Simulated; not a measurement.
# C₄H₅B: a spread of methods and bases, part 2 of 2

Gaussian basis; the settings change from run to run. Earlier steps stand in the parts before.

## Step 6: wB97/aug-cc-pVDZ

Set apart from the defaults: charge -1, multiplicity 2, high accuracy, the search for lower states set to off.

in.yaml reads:

```yaml
crystal:
  periodic: [false, false, false]
  atoms:
    - {symbol: B, position_ang: [-1.219529, -1.879526, 0.464718]}
    - {symbol: C, position_ang: [0.013973, -1.078836, 0.895958]}
    - {symbol: C, position_ang: [0.347410, 0.038726, 0.265392]}
    - {symbol: C, position_ang: [0.634320, 1.097269, -0.357962]}
    - {symbol: C, position_ang: [0.933593, 2.198304, -1.005811]}
    - {symbol: H, position_ang: [-1.883805, -1.488538, -0.448386]}
    - {symbol: H, position_ang: [-1.516236, -2.887645, 1.036432]}
    - {symbol: H, position_ang: [0.649503, -1.394984, 1.722308]}
    - {symbol: H, position_ang: [0.325661, 2.547572, -1.835108]}
    - {symbol: H, position_ang: [1.798312, 2.796561, -0.734541]}
basis:
  gaussian: {orbitals: aug-cc-pVDZ}
total_charge: -1
magnetization: {spin_polarized: true, initial_magnetization: 1}
hamiltonian: {xc: {name: wB97}}
accuracy: high
scf: {lower_state_search: off}
```

Started as:

```console
> dft run in.yaml --threads 2 --pin off --events-out ev --progress --plain --max-ram 4352MiB
```

Log (excerpt; [...] marks lines left out):

```text
Functional definition: wB97
  name "wB97"
  cite "Chai & Head-Gordon, J. Chem. Phys. 128, 084106 (2008) doi:10.1063/1.2834918"
  cite "Becke, J. Chem. Phys. 107, 8554 (1997) doi:10.1063/1.475007"
[...]
  # The coefficients of nought are those of the uniform gas.
[...]
      + integral(e_c_pw_opposite_spin*poly(b97_u_opposite, 1, cos1, cos2, cos3, cos4))
[...]
3017 factors; integrals over basis functions are off by at most 2.6e-9 eV
956 factors; integrals over basis functions are off by at most 2.1e-9 eV
[...]
mean field -4902.57849780 eV, -180.1664367070 hartree, gradient 5.9e-8 eV, S^2 0.790735; 0 other end points of the search recorded, 0 dependent functions left out
reference -4902.57849647 eV, -180.1664366581 hartree; 18, 17 occupied and 142, 143 virtual orbitals, 3017 factors
Total energy: -4902.57849647 eV, -180.1664366581 hartree
Checks for a lower state left out: stability, starts, cluster_reference, orbital_swaps, neighbouring_geometries, increment
```

Run time: 31 s. Hardware: 2 threads of Arm Neoverse V2, shared host; peak memory 0.75 GiB.

⟨S²⟩ 0.791.

## Step 7: revPBE/x2c-TZVPPall

Options: charge -1, multiplicity 2, a point charge of 0.50 e beside it.

Changes to in.yaml since step 6:

```diff
@@ -14,7 +14,6 @@
 basis:
-  gaussian: {orbitals: aug-cc-pVDZ}
+  gaussian: {orbitals: x2c-TZVPPall, point_charges: [{charge: 0.50, position_ang: [6.038, 0.404, -0.095]}]}
 total_charge: -1
 magnetization: {spin_polarized: true, initial_magnetization: 1}
-hamiltonian: {xc: {name: wB97}}
-accuracy: high
-scf: {lower_state_search: off}
+hamiltonian: {xc: {name: revPBE}}
+output: {forces: true}
```

Same command.

Log (excerpt; [...] marks lines left out):

```text
Functional definition: revPBE
  name "revPBE"
  cite "Zhang & Yang, Phys. Rev. Lett. 80, 890 (1998) doi:10.1103/PhysRevLett.80.890"
  cite "Perdew, Burke & Ernzerhof, Phys. Rev. Lett. 77, 3865 (1996) doi:10.1103/PhysRevLett.77.3865"
[...]
1185 factors; their error is unknown
[...]
mean field -4907.15976104 eV, -180.3347950258 hartree, gradient 8.5e-5 eV, S^2 0.757588; 0 other end points of the search recorded, 0 dependent functions left out
[...]
reference -4907.15982383 eV, -180.3347973333 hartree; 18, 17 occupied and 207, 208 virtual orbitals, 1185 factors
Total energy: -4907.15982383 eV, -180.3347973333 hartree
Relativity: scalar
Atom 0 at    -1.219529    -1.879526     0.464718 Å, force     0.808148     0.254555     0.486367 eV/Å
Atom 1 at     0.013973    -1.078836     0.895958 Å, force    -1.517634    -2.150656     0.391957 eV/Å
Atom 2 at     0.347410     0.038726     0.265392 Å, force     0.934979     2.137403    -0.963719 eV/Å
Atom 3 at     0.634320     1.097269    -0.357962 Å, force    -0.443342    -2.047342     1.267289 eV/Å
Atom 4 at     0.933593     2.198304    -1.005811 Å, force     0.500897     1.768418    -1.143201 eV/Å
Atom 5 at    -1.883805    -1.488538    -0.448386 Å, force    -0.274479     0.083631    -0.314296 eV/Å
Atom 6 at    -1.516236    -2.887645     1.036432 Å, force    -0.161177    -0.436387     0.218464 eV/Å
Atom 7 at     0.649503    -1.394984     1.722308 Å, force     0.166520    -0.184122     0.323660 eV/Å
Atom 8 at     0.325661     2.547572    -1.835108 Å, force    -0.092598     0.233690    -0.261304 eV/Å
Atom 9 at     1.798312     2.796561    -0.734541 Å, force     0.257605     0.341934     0.002168 eV/Å
Dipole moment:     0.338388     0.471398    -0.008193 e Å
```

Wall time 4.8 s (2 threads of Arm Neoverse V2, shared host); peak memory 0.29 GiB.

Largest force 2.661 eV/Å, ⟨S²⟩ 0.758.

## Step 8: wB97M-V/def2-SVP

This run has unrestricted orbitals.

Changes to in.yaml since step 7:

```diff
@@ -14,6 +14,5 @@
 basis:
-  gaussian: {orbitals: x2c-TZVPPall, point_charges: [{charge: 0.50, position_ang: [6.038, 0.404, -0.095]}]}
-total_charge: -1
-magnetization: {spin_polarized: true, initial_magnetization: 1}
-hamiltonian: {xc: {name: revPBE}}
+  gaussian: {orbitals: def2-SVP}
+magnetization: {spin_polarized: true, initial_magnetization: 0}
+hamiltonian: {xc: {name: wB97M-V}}
 output: {forces: true}
```

Launched as before.

Log (excerpt; [...] marks lines left out):

```text
Functional definition: wB97M-V
  name "wB97M-V"
  cite "Mardirossian & Head-Gordon, J. Chem. Phys. 144, 214110 (2016) doi:10.1063/1.4952647"
  cite "Becke, J. Chem. Phys. 107, 8554 (1997) doi:10.1063/1.475007"
  cite "Vydrov & Van Voorhis, J. Chem. Phys. 133, 244103 (2010) doi:10.1063/1.3521275"
  # Of w^i u^j: cxij and so on, Table III.
[...]
  gx(w, u) = 1 - cx + cx01*u + cx10*w
  gss(w, u) = css00 + css04*u^4 + css10*w + css20*w^2 + css43*w^4*u^3
  gos(w, u) = cos00 + cos10*w + (cos20 + cos21*u)*w^2 + (cos60 + cos61*u)*w^6
[...]
      + integral(e_c_pw_mod_opposite_spin*gos(b97_w_opposite, b97_u_opposite)) + vv10(b, c)
985 factors; integrals over basis functions are off by at most 1.3e-3 eV
266 factors; integrals over basis functions are off by at most 1.1e-5 eV
[...]
Atom 0 at    -1.219529    -1.879526     0.464718 Å, force    -0.031027    -0.018744    -0.011540 eV/Å
Atom 1 at     0.013973    -1.078836     0.895958 Å, force    -0.023109    -0.131309     0.089428 eV/Å
Atom 2 at     0.347410     0.038726     0.265392 Å, force    -0.204034    -0.701943     0.400187 eV/Å
Atom 3 at     0.634320     1.097269    -0.357962 Å, force     0.176973     0.662294    -0.392212 eV/Å
Atom 4 at     0.933593     2.198304    -1.005811 Å, force     0.034878     0.120352    -0.068150 eV/Å
Atom 5 at    -1.883805    -1.488538    -0.448386 Å, force    -0.120538     0.063642    -0.160024 eV/Å
Atom 6 at    -1.516236    -2.887645     1.036432 Å, force    -0.059798    -0.163323     0.082184 eV/Å
Atom 7 at     0.649503    -1.394984     1.722308 Å, force     0.161776    -0.067974     0.199488 eV/Å
Atom 8 at     0.325661     2.547572    -1.835108 Å, force    -0.181073     0.081683    -0.228762 eV/Å
Atom 9 at     1.798312     2.796561    -0.734541 Å, force     0.245951     0.155322     0.089402 eV/Å
Dipole moment:     0.215705     0.316738    -0.071224 e Å
```

Wall time 9 s (2 threads of Arm Neoverse V2, shared host); peak memory 0.38 GiB.

Largest force 0.833 eV/Å, dipole 1.87 D, ⟨S²⟩ 0.000.

## Step 9: HSE06/6-31G*

This run has atoms shaken by 0.03 Å, finite nuclei, D4 dispersion.

in.yaml reads:

```yaml
crystal:
  periodic: [false, false, false]
  atoms:
    - {symbol: B, position_ang: [-1.222658, -1.813713, 0.475892]}
    - {symbol: C, position_ang: [-0.022574, -1.096117, 0.907381]}
    - {symbol: C, position_ang: [0.336698, 0.006951, 0.277836]}
    - {symbol: C, position_ang: [0.620414, 1.115249, -0.382811]}
    - {symbol: C, position_ang: [0.968739, 2.196320, -0.989249]}
    - {symbol: H, position_ang: [-1.874258, -1.525146, -0.486232]}
    - {symbol: H, position_ang: [-1.518538, -2.904554, 1.043675]}
    - {symbol: H, position_ang: [0.685873, -1.395113, 1.754187]}
    - {symbol: H, position_ang: [0.257246, 2.595500, -1.824207]}
    - {symbol: H, position_ang: [1.816387, 2.805465, -0.702755]}
basis:
  gaussian: {orbitals: "6-31G*", nuclear_model: gaussian}
hamiltonian: {xc: {name: HSE06}, dispersion: d4}
output: {forces: true}
```

Launched as before.

Log (excerpt; [...] marks lines left out):

```text
Functional definition: HSE06
  name "HSE06"
  cite "Heyd, Scuseria & Ernzerhof, J. Chem. Phys. 118, 8207 (2003) doi:10.1063/1.1564060"
  cite "Krukau, Vydrov, Izmaylov & Scuseria, J. Chem. Phys. 125, 224106 (2006) doi:10.1063/1.2404663"
  cite "Heyd & Scuseria, J. Chem. Phys. 120, 7274 (2004) doi:10.1063/1.1668634"
  cite "Ernzerhof & Perdew, J. Chem. Phys. 109, 3313 (1998) doi:10.1063/1.476928"
  cite "Perdew, Burke & Ernzerhof, Phys. Rev. Lett. 77, 3865 (1996) doi:10.1103/PhysRevLett.77.3865"
  parent pbe
[...]
  # The whole range is PBE's own exchange, as in plane waves. The composition of these papers is wPBEh.
[...]
875 factors; integrals over basis functions are off by at most 6.4e-4 eV
105 factors; integrals over basis functions are off by at most 3.3e-7 eV
[...]
Atom 0 at    -1.222658    -1.813713     0.475892 Å, force    -1.938977    -3.008588    -0.112889 eV/Å
Atom 1 at    -0.022574    -1.096117     0.907381 Å, force     2.712590     0.730886     1.875633 eV/Å
Atom 2 at     0.336698     0.006951     0.277836 Å, force     0.845817     3.625853    -2.148599 eV/Å
Atom 3 at     0.620414     1.115249    -0.382811 Å, force    -0.860419    -4.544918     2.756688 eV/Å
Atom 4 at     0.968739     2.196320    -0.989249 Å, force    -1.563099     2.054721    -2.314577 eV/Å
Atom 5 at    -1.874258    -1.525146    -0.486232 Å, force     0.017593     0.315556     0.093846 eV/Å
Atom 6 at    -1.518538    -2.904554     1.043675 Å, force     0.160565     1.148035    -0.450826 eV/Å
Atom 7 at     0.685873    -1.395113     1.754187 Å, force    -1.124214     0.117608    -1.011586 eV/Å
Atom 8 at     0.257246     2.595500    -1.824207 Å, force     1.538285    -0.524053     1.383890 eV/Å
Atom 9 at     1.816387     2.805465    -0.702755 Å, force     0.211858     0.084900    -0.071582 eV/Å
Dipole moment:     0.269996     0.411607    -0.054567 e Å
```

Run time: 1.5 s. Hardware: 2 threads of Arm Neoverse V2, shared host.

Largest force 5.385 eV/Å, dipole 2.38 D.

## Step 10: r2SCAN50/cc-pVTZ

in.yaml reads:

```yaml
crystal:
  periodic: [false, false, false]
  atoms:
    - {symbol: B, position_ang: [-1.219529, -1.879526, 0.464718]}
    - {symbol: C, position_ang: [0.013973, -1.078836, 0.895958]}
    - {symbol: C, position_ang: [0.347410, 0.038726, 0.265392]}
    - {symbol: C, position_ang: [0.634320, 1.097269, -0.357962]}
    - {symbol: C, position_ang: [0.933593, 2.198304, -1.005811]}
    - {symbol: H, position_ang: [-1.883805, -1.488538, -0.448386]}
    - {symbol: H, position_ang: [-1.516236, -2.887645, 1.036432]}
    - {symbol: H, position_ang: [0.649503, -1.394984, 1.722308]}
    - {symbol: H, position_ang: [0.325661, 2.547572, -1.835108]}
    - {symbol: H, position_ang: [1.798312, 2.796561, -0.734541]}
basis:
  gaussian: {orbitals: cc-pVTZ}
hamiltonian: {xc: {name: r2SCAN50}}
```

Launched as before.

Log (excerpt; [...] marks lines left out):

```text
Functional definition: r2SCAN50
  name "r2SCAN50"
  cite "Bursch, Neugebauer, Ehlert & Grimme, J. Chem. Phys. 156, 134105 (2022) doi:10.1063/5.0086040"
  cite "Furness, Kaplan, Ning, Perdew & Sun, J. Phys. Chem. Lett. 11, 8208 (2020) doi:10.1021/acs.jpclett.0c02405"
  cite "Furness, Kaplan, Ning, Perdew & Sun, J. Phys. Chem. Lett. 11, 9248 (2020) doi:10.1021/acs.jpclett.0c03077"
  parent r2scan
[...]
1303 factors; their error is unknown
[...]
mean field -4899.92001850 eV, -180.0687393948 hartree, gradient 1.7e-5 eV, S^2 0.000000; 0 other end points of the search recorded, 0 dependent functions left out
reference -4899.92002595 eV, -180.0687396685 hartree; 17, 17 occupied and 203, 203 virtual orbitals, 1303 factors
Total energy: -4899.92002595 eV, -180.0687396685 hartree
```

Wall time 3.9 s (2 threads of Arm Neoverse V2, shared host); peak memory 0.36 GiB.

## Step 11: All runs side by side

| level | charge | multiplicity | geometry | functions | energy (eV) | time |
| --- | --- | --- | --- | --- | --- | --- |
| RPBE/def2-SVP | 1 | 2 | relaxed | 95 | -4891.210 | 13 s |
| B97/def2-SVPD | 0 | 1 | shaken | 140 | -4897.276 | 5.5 s |
| wB97X/def2-TZVPP | 0 | 1 | relaxed | 225 | -4904.441 | 22 s |
| B3LYP5/aug-cc-pVTZ | 1 | 2 | shaken | 345 | -4889.049 | 27 s |
| wB97/aug-cc-pVDZ | -1 | 2 | relaxed | 160 | -4902.578 | 31 s |
| revPBE/x2c-TZVPPall | -1 | 2 | relaxed, point charge | 225 | -4907.160 | 4.8 s |
| wB97M-V/def2-SVP | 0 | 1 | relaxed | 95 | -4896.285 | 9 s |
| HSE06/6-31G* | 0 | 1 | shaken | 85 | -4895.586 | 1.5 s |
| r2SCAN50/cc-pVTZ | 0 | 1 | relaxed | 220 | -4899.920 | 3.9 s |

## Step 12: What came out

What follows sums up all 2 parts.

| quantity | value |
| --- | --- |
| runs | 9 |
| quickest | HSE06/6-31G*, 1.5 s |
| slowest | wB97/aug-cc-pVDZ, 31 s |
| spread of total energies, same state and geometry | 8.2 eV |
| dipole, same state and geometry | 1.74 to 1.87 D |

Run time spans a factor of 20, from HSE06/6-31G* to wB97/aug-cc-pVDZ. The jobs differ in tasks and options as well as level. The totals spread over 8 eV; they can't be compared across methods or bases. At the PBE0-D4/def2-TZVP geometry and in the same state, runs without warnings or point charges leave forces up to 0.83 eV/Å (wB97M-V/def2-SVP), against 5.8 eV/Å where the atoms were moved.
